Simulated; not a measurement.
# TiCo3: a line through a two-coordinate scan, part 2 of 2

One line of a two-coordinate grid on TiCo3 (Pm-3m, No. 221; 4 atoms in the cell): volume per atom is varied, at total spin moment of the cell, held fixed = 4.56 μB.

DFT PBEsol, scalar-relativistic, plane waves, PAW.

### Step 10. The run at (13.04 Å³, 4.56 μB)

input.yaml reads:

```yaml
crystal:
  lattice:
    - [3.7360489029, 0.0, 0.0]
    - [0.0, 3.7360489029, 0.0]
    - [0.0, 0.0, 3.7360489029]
  atoms:
    - { symbol: Ti, position: [0.0, 0.0, 0.0], spin: 0.6 }
    - { symbol: Co, position: [0.0, 0.5, 0.5], spin: 1.32 }
    - { symbol: Co, position: [0.5, 0.0, 0.5], spin: 1.32 }
    - { symbol: Co, position: [0.5, 0.5, 0.0], spin: 1.32 }
basis:
  ecutwfc: 520.0
kpoints:
  mp_grid: { grid: [12, 12, 12] }
hamiltonian:
  xc: pbesol
scf:
  occupations: { method: gaussian, width: 0.15 }
  lower_state_search: "off"
output:
  forces: true
  stress: true
  eigenvalues: true
  populations: true
magnetization:
  spin_polarized: true
  initial_magnetization: 4.56
  spin_locking: { lock_magnetization: hard }
```

On the command line:

```console
$ dft run input.yaml --threads 4 --pin off --max-ram 8192MiB --backend cpu --events-out ev --progress --plain --runs-dir out
```

Standard output (excerpt; [...] marks lines left out):

```text
[...]
SCF converged after 14 iterations
Stability checked in part: among states of this total moment the steps that led to this state did not find it unstable. No probe was made; neither looks for a lower state of another moment (fixed_total_moment; see scf.lower_state_search)
an eigenvalue changed by more than its tolerance at an iteration that met the thresholds in force, so the SCF went on 2 times, its first undamped step at iteration 12: the last check found none over its tolerance
Magnetization: 4.5600 μB (33.7800 up, 29.2200 down)
Absolute magnetization: 5.2585 μB (∫|ρ↑−ρ↓|, with the PAW one-centre terms)
Spin contamination: 0.2011 ħ² per cell (⟨S²⟩ above its minimum at these occupations)
Per-site moments (μB) at R_I (Å): [(-0.2448301300697851, 1.0897365245601252), (1.6291742791864448, 1.0897365245601252), (1.6291742791864434, 1.0897365245601252), (1.6291742791864448, 1.0897365245601252)]
Free energy (F): -17752.678997 eV
[...]
E sigma→0 (E₀):  -17752.631988 eV
Entropy (-TS):   -0.094018 eV (-23.504 meV/atom)
Fermi energy:    15.947814 (↑ 16.429981, ↓ 15.465647) eV
[...]
--- Forces (eV/Å), atoms counted from 1 ---
  atom   1  Ti     0.00000000     0.00000000    -0.00000000
  atom   2  Co     0.00000000    -0.00000000    -0.00000000
  atom   3  Co     0.00000000    -0.00000000    -0.00000000
  atom   4  Co     0.00000000    -0.00000000     0.00000000
[...]
--- Stress (GPa, compression-positive) ---
      -17.082159      -0.000000       0.000000
       -0.000000     -17.082159       0.000000
        0.000000       0.000000     -17.082159
  P = ⅓ Tr σ = -17.0822 GPa (-170.822 kbar)
--- Band table (eV; the first three rows and the last of 168) ---
[...]
--- Löwdin populations: 4 sites ---
  site symbol       q [e]    m [muB]
     0     Ti     11.8594    -0.3147
     1     Co     16.7532     1.6359
     2     Co     16.7532     1.6359
     3     Co     16.7532     1.6359
  spilling = 0.013982 (of n_electrons = 63.000000)
```

Run time: 12 s. Hardware: 4 threads of Arm Neoverse V2, shared host; peak memory 0.64 GiB.

### Step 11. The run at (13.72 Å³, 4.56 μB)

input.yaml, as its differences from that of step 10:

```diff
@@ -2,5 +2,5 @@
   lattice:
-    - [3.7360489029, 0.0, 0.0]
-    - [0.0, 3.7360489029, 0.0]
-    - [0.0, 0.0, 3.7360489029]
+    - [3.8004616244, 0.0, 0.0]
+    - [0.0, 3.8004616244, 0.0]
+    - [0.0, 0.0, 3.8004616244]
   atoms:
```

On the command line:

```console
$ dft run input.yaml --threads 4 --pin off --max-ram 8192MiB --backend cpu --events-out ev --progress --plain --runs-dir out
```

Standard output (excerpt; [...] marks lines left out):

```text
Warning: output.stress: scf.convergence.dr2_threshold = 1e-7 eV (the SCF's general default) is looser than the 4e-10 eV advised for a printed stress (1e-10 eV for each atom of the cell: 4). What an SCF threshold leaves in a stress goes as its square root, and in the free energy as the [...]
Warning: RAYON_NUM_THREADS=4 ignored (pool sized by the plan → 4); use --threads N
[...]
[... 4 set-up lines as earlier in the session ...]
[...]
Crystal: 4 atoms, lattice volume = 54.892 Å³
Basis set: ecut = 520 eV, 1419 PW (Γ), exchange–correlation on 60×60×60 points (8 copies of the dense FFT grid, shifted against one another)
Bands: 41, of which v1, the nominal top of the filled ones, is band 32 counted from 1 (31 counted from 0)
[... 1 set-up line as earlier in the session ...]
Space group: Pm-3m (ITA 221), of the structure as read, at distance tolerance 3.8e-5 Å
[...]
Per-site moments (μB) at R_I (Å): [(-0.3398085659532105, 1.1085245268291488), (1.6776638404968458, 1.1085245268291488), (1.6776638404968462, 1.1085245268291488), (1.6776638404968485, 1.1085245268291488)]
Free energy (F): -17752.338752 eV
[...]
E sigma→0 (E₀):  -17752.293767 eV
Entropy (-TS):   -0.089970 eV (-22.493 meV/atom)
Fermi energy:    14.966887 (↑ 15.385840, ↓ 14.547934) eV
[...]
--- Forces (eV/Å), atoms counted from 1 ---
  atom   1  Ti    -0.00000000    -0.00000000    -0.00000000
  atom   2  Co     0.00000000     0.00000000     0.00000000
  atom   3  Co     0.00000000    -0.00000000    -0.00000000
  atom   4  Co     0.00000000    -0.00000000    -0.00000000
[...]
--- Stress (GPa, compression-positive) ---
      -22.352845       0.000000       0.000000
        0.000000     -22.352845       0.000000
        0.000000       0.000000     -22.352845
  P = ⅓ Tr σ = -22.3528 GPa (-223.528 kbar)
--- Band table (eV; the first three rows and the last of 168) ---
[...]
--- Löwdin populations: 4 sites ---
  site symbol       q [e]    m [muB]
     0     Ti     11.8352    -0.4473
     1     Co     16.7560     1.6885
     2     Co     16.7560     1.6885
     3     Co     16.7560     1.6885
  spilling = 0.014233 (of n_electrons = 63.000000)
```

Wall time 14 s (4 threads of Arm Neoverse V2, shared host); peak memory 0.66 GiB.

### Step 12. What came out

The summary covers parts 1 to 2.

```
volume per atom (Å³)  step  energy (meV/atom)  pressure (GPa)  absolute magnetic moment (μB per cell)
                8.23     3               1205             153                                    4.56
                8.92     4                672              99                                    4.57
                9.61     5                333              61                                    4.57
               10.29     6                132              34                                    4.57
               10.98     7                 30              15                                    4.58
               11.66     8                  0               0                                    4.71
               12.35     9                 21             −10                                    4.97
               13.04    10                 79             −17                                    5.26
               13.72    11                164             −22                                    5.54
```

Energies count from the lowest point of the line.

Along the line the energy is lowest at 11.66 Å³. Three points round the minimum, joined by a parabola, put the minimum at 11.727 Å³, with a curvature of about 110 meV/atom per (Å³)². The well is lopsided: two grid steps out, the energy rises by 132 meV/atom towards smaller values and 79 meV/atom towards larger ones. The highest point computed, at 8.23 Å³, lies 1205 meV/atom above the lowest. This is one cut through a surface in two coordinates; the map's lowest point lies off it.
